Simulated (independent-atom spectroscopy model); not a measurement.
# Characterising RbOs2O6 on paper

What would one expect for RbOs2O6? Wanted: its thin-foil X-ray spectrum, its attenuation of X-rays, its fluorescence spectrum and its X-ray refractive index.

Method: independent atoms, textbook formulas over atomic cross sections; no chemical shifts or fine structure; level and line energies, yields and scattering factors come from tables; computed with independent-atom spectroscopy model, version 2.

**1. The sample**

| Property | Result |
| --- | --- |
| formula | RbOs2O6 |
| density | 7.134 g/cm³ (from a DFT-relaxed cell) |
| molar mass | 561.92 g/mol |
| atoms per volume | 68.8 per nm³ |

```csv
element,atoms (%),mass (%)
Rb,11.1,15.2
Os,22.2,67.7
O,66.7,17.1
```

**2. EDX spectrum in the electron microscope**

Model: thin-foil X-ray emission: photons = atoms x relativistic binary-encounter-Bethe cross section (averaged denominator) with Coster-Kronig feeding x tabulated yield and branching; no absorption or detector response; main K, L (from Ca) and M (from Gd) lines over 0.5 percent, close pairs merged.

The inputs of this calculation:

```json
{
  "elements": ["Rb", "Os", "O"],
  "counts": [1, 2, 6],
  "density": 7.134,
  "beam_energy": 300.0,
  "range_end": 20
}
```

Units: density in g/cm³, beam_energy in keV, range_end in keV.

Result record (digits trimmed):

```text
{
  "status": "converged",
  "line_element": ["O", "Rb", "Rb", "Rb", "Rb", "Os", "Os", "Os", "Os", "Os", "Os", "Os", "Os", "Os", "Os", "Os", "Os", "Rb", "Rb"],
  "line_name": ["Ka1+2", "Ll", "La1+2", "Lb1", "Lb3+4", "Ma1+2", "Mb", "Ll", "La1+2", "Ln", "Lb4", "Lb6", "Lb1", "Lb3", "Lb2+15", "Lg1", "Lg2+3", "Ka1+2", "Kb1+3"],
  "line_energy [keV]": [0.5249, 1.4823, 1.6939, 1.7521, 1.8234, 1.9089, 1.977, 7.8224, 8.9036, 9.3365, 10.176, 10.217, 10.354, 10.511, 10.596, 12.096, 12.466, 13.375, 14.958],
  "line_intensity [% of strongest]": [92.656, 1.3105, 32.096, 13.767, 1.8985, 100.0, 30.474, 3.1672, 65.859, 0.722, 3.9469, 0.76444, 26.812, 4.7778, 11.904, 5.1119, 2.2461, 21.567, 3.3559]
}
```

Spectrum (EDX), without widths or background.

```
 O Kα1+2 0.5249      92.7 ##############################
    Rb Lℓ 1.482      1.31 
 Rb Lα1+2 1.694      32.1 ##########
   Rb Lβ1 1.752      13.8 ####
 Rb Lβ3+4 1.823      1.90 #
 Os Mα1+2 1.909       100 ################################
    Os Mβ 1.977      30.5 ##########
    Os Lℓ 7.822      3.17 #
 Os Lα1+2 8.904      65.9 #####################
    Os Lη 9.336     0.722 
   Os Lβ4 10.18      3.95 #
   Os Lβ6 10.22     0.764 
   Os Lβ1 10.35      26.8 #########
   Os Lβ3 10.51      4.78 ##
Os Lβ2+15 10.60      11.9 ####
   Os Lγ1 12.10      5.11 ##
 Os Lγ2+3 12.47      2.25 #
 Rb Kα1+2 13.37      21.6 #######
 Rb Kβ1+3 14.96      3.36 #
```
(% of the strongest)

**3. Attenuation of hard X-rays**

Model: mass attenuation by the mixture rule over the Elam, Ravel and Sieber tables (photoabsorption, coherent and incoherent scattering); narrow-beam half-value layer.

The inputs of this calculation:

```json
{
  "elements": ["Rb", "Os", "O"],
  "counts": [1, 2, 6],
  "density": 7.134,
  "photon_energy": [4.25, 5, 20, 50, 80, 140.5, 150, 511, 751.0]
}
```

Units: density in g/cm³, photon_energy in keV.

Result record (digits trimmed):

```text
{
  "status": "converged",
  "mass_attenuation [cm^2/g]": [697.86, 466.89, 56.891, 5.1273, 5.8492, 1.4189, 1.2088, 0.1211, 0.081845],
  "half_value_layer [mm]": [0.0013923, 0.002081, 0.017079, 0.1895, 0.16611, 0.68479, 0.80376, 8.0234, 11.871],
  "photo_share [%]": [99.087, 98.748, 97.091, 89.445, 94.629, 87.175, 85.751, 35.03, 21.492],
  "coherent_share [%]": [0.90819, 1.2439, 2.752, 8.3775, 3.4403, 5.3584, 5.5937, 5.7358, 4.0252],
  "incoherent_share [%]": [0.0048019, 0.0083509, 0.15688, 2.1774, 1.9309, 7.4664, 8.6552, 59.234, 74.483]
}
```

With the share that passes 1 mm:

```csv
energy (keV),μ/ρ (cm²/g),μ (1/cm),half-value layer (mm),through 1 mm
4.250,698,4980,0.00139,< 1e-13
5.000,467,3330,0.00208,< 1e-13
20.00,56.9,406,0.0171,< 1e-13
50.00,5.13,36.6,0.189,0.026
80.00,5.85,41.7,0.166,0.015
140.5,1.42,10.1,0.685,0.36
150.0,1.21,8.62,0.804,0.42
511.0,0.121,0.864,8.02,0.92
751.0,0.0818,0.584,11.9,0.94
```

**4. XRF spectrum**

Model: primary fluorescence of a thick sample under monochromatic X-rays (Sherman equation, cascade cross sections of xraylib); no secondary enhancement or detector response; lines over 1 keV and 0.3 percent, close pairs merged; depth is the 1/e depth of the way in and out.

The inputs of this calculation:

```json
{
  "elements": ["Rb", "Os", "O"],
  "counts": [1, 2, 6],
  "density": 7.134,
  "photon_energy": 20.216,
  "incidence_angle": 45,
  "take_off_angle": 45
}
```

Units: density in g/cm³, photon_energy in keV, incidence_angle in degrees, take_off_angle in degrees.

Result record (digits trimmed):

```text
{
  "status": "converged",
  "line_element": ["Rb", "Os", "Os", "Os", "Os", "Os", "Os", "Os", "Os", "Os", "Os", "Os", "Os", "Rb", "Rb", "Rb"],
  "line_name": ["La1+2", "Ma1+2", "Mb", "Ll", "La1+2", "Ln", "Lb4", "Lb6", "Lb1", "Lb3", "Lb2+15", "Lg1", "Lg2+3", "Ka1+2", "Kb1+3", "Kb2"],
  "line_energy [keV]": [1.6939, 1.9089, 1.977, 7.8224, 8.9036, 9.3365, 10.176, 10.217, 10.354, 10.511, 10.596, 12.096, 12.466, 13.375, 14.958, 15.185],
  "line_intensity [% of strongest]": [0.38293, 1.6752, 0.49942, 3.8187, 100.0, 1.7916, 9.8117, 1.4435, 78.017, 12.454, 23.705, 11.324, 3.7314, 78.429, 14.791, 1.7351],
  "line_depth [um]": [0.74794, 0.66277, 0.5864, 4.8115, 6.0592, 6.5543, 7.4907, 7.5355, 7.6856, 7.8547, 7.9465, 5.8508, 5.0059, 5.1333, 6.2212, 6.3798]
}
```

Spectrum (XRF), without widths or background.

```
 Rb Lα1+2 1.694     0.383 
 Os Mα1+2 1.909      1.68 #
    Os Mβ 1.977     0.499 
    Os Lℓ 7.822      3.82 #
 Os Lα1+2 8.904       100 ################################
    Os Lη 9.336      1.79 #
   Os Lβ4 10.18      9.81 ###
   Os Lβ6 10.22      1.44 
   Os Lβ1 10.35      78.0 #########################
   Os Lβ3 10.51      12.5 ####
Os Lβ2+15 10.60      23.7 ########
   Os Lγ1 12.10      11.3 ####
 Os Lγ2+3 12.47      3.73 #
 Rb Kα1+2 13.37      78.4 #########################
 Rb Kβ1+3 14.96      14.8 #####
   Rb Kβ2 15.19      1.74 #
```
(% of the strongest)

**5. δ and β against photon energy**

Model: refractive index n = 1 - delta + i beta from Henke atomic scattering factors, independent atoms (rough under about 100 eV); 1/e length of the intensity, critical angle sqrt(2 delta) where beta is under 0.3 delta.

The inputs of this calculation:

```json
{
  "elements": ["Rb", "Os", "O"],
  "counts": [1, 2, 6],
  "density": 7.134,
  "photon_energy": [91.84, 285.0, 392.4, 519.0, 524.9, 926.0, 1460.0, 2293.2, 5414.7, 6403.8]
}
```

Units: density in g/cm³, photon_energy in eV.

Result record (digits trimmed):

```text
{
  "status": "converged",
  "delta": [0.047351, 0.0058975, 0.0037914, 0.0022876, 0.0022187, 0.0010649, 0.00043348, 0.00018623, 4.1467e-05, 2.956e-05],
  "beta": [0.020193, 0.0042965, 0.0023881, 0.001343, 0.001313, 0.00037223, 8.8313e-05, 8.0104e-05, 4.9276e-06, 2.7092e-06],
  "attenuation_length [um]": [0.053203, 0.080574, 0.10528, 0.14155, 0.14316, 0.28624, 0.76521, 0.5371, 3.6978, 5.687],
  "critical_angle [deg]": ["-", "-", "-", "-", "-", "-", 1.687, "-", 0.52178, 0.44055],
  "electron_density [1/A^3]": 1.8121
}
```

The same by photon energy:

```csv
energy (eV),λ (nm),δ,β,β/δ,1/e length (μm)
91.840,13.50,0.0474,0.0202,0.43,0.0532
285.00,4.350,0.00590,0.00430,0.73,0.0806
392.40,3.160,0.00379,0.00239,0.63,0.105
519.00,2.389,0.00229,0.00134,0.59,0.142
524.90,2.362,0.00222,0.00131,0.59,0.143
926.00,1.339,0.00106,3.72e-04,0.35,0.286
1460.0,0.8492,4.33e-04,8.83e-05,0.20,0.765
2293.2,0.5407,1.86e-04,8.01e-05,0.43,0.537
5414.7,0.2290,4.15e-05,4.93e-06,0.12,3.70
6403.8,0.1936,2.96e-05,2.71e-06,0.092,5.69
```

**6. What came out**

| quantity | value |
| --- | --- |
| strongest thin-foil line | Os Mα1+2, 1.909 keV |
| half-value layer at 4.250 and 751.0 keV | 0.00139 and 11.9 mm |
| strongest fluorescence line | Os Lα1+2, 8.904 keV |
| depth of that line | 6.06 μm |
| δ, β at 6403.8 eV | 2.96e-05, 2.71e-06 |
| 1/e length at 6403.8 eV | 5.69 μm |
| critical angle there | 0.441° |

The strongest feature of the thin-foil spectrum is Os Mα1+2 at 1.909 keV. With 22 % of the atoms, Os carries 61 % of the listed signal. O Kα1+2 follows closely at 93 %. Compton scattering overtakes photoabsorption between 150.0 and 511.0 keV. μ/ρ rises across an edge between 50 and 80 keV. The strongest feature of the fluorescence is Os Lα1+2 at 8.904 keV. With 22 % of the atoms, Os carries 72 % of the listed signal. O shows nothing within the model's range and threshold. The 1/e length at 6403.8 eV is 110 times that at 91.84 eV. Independent atoms give no chemical shifts, near-edge structure or detector effects.
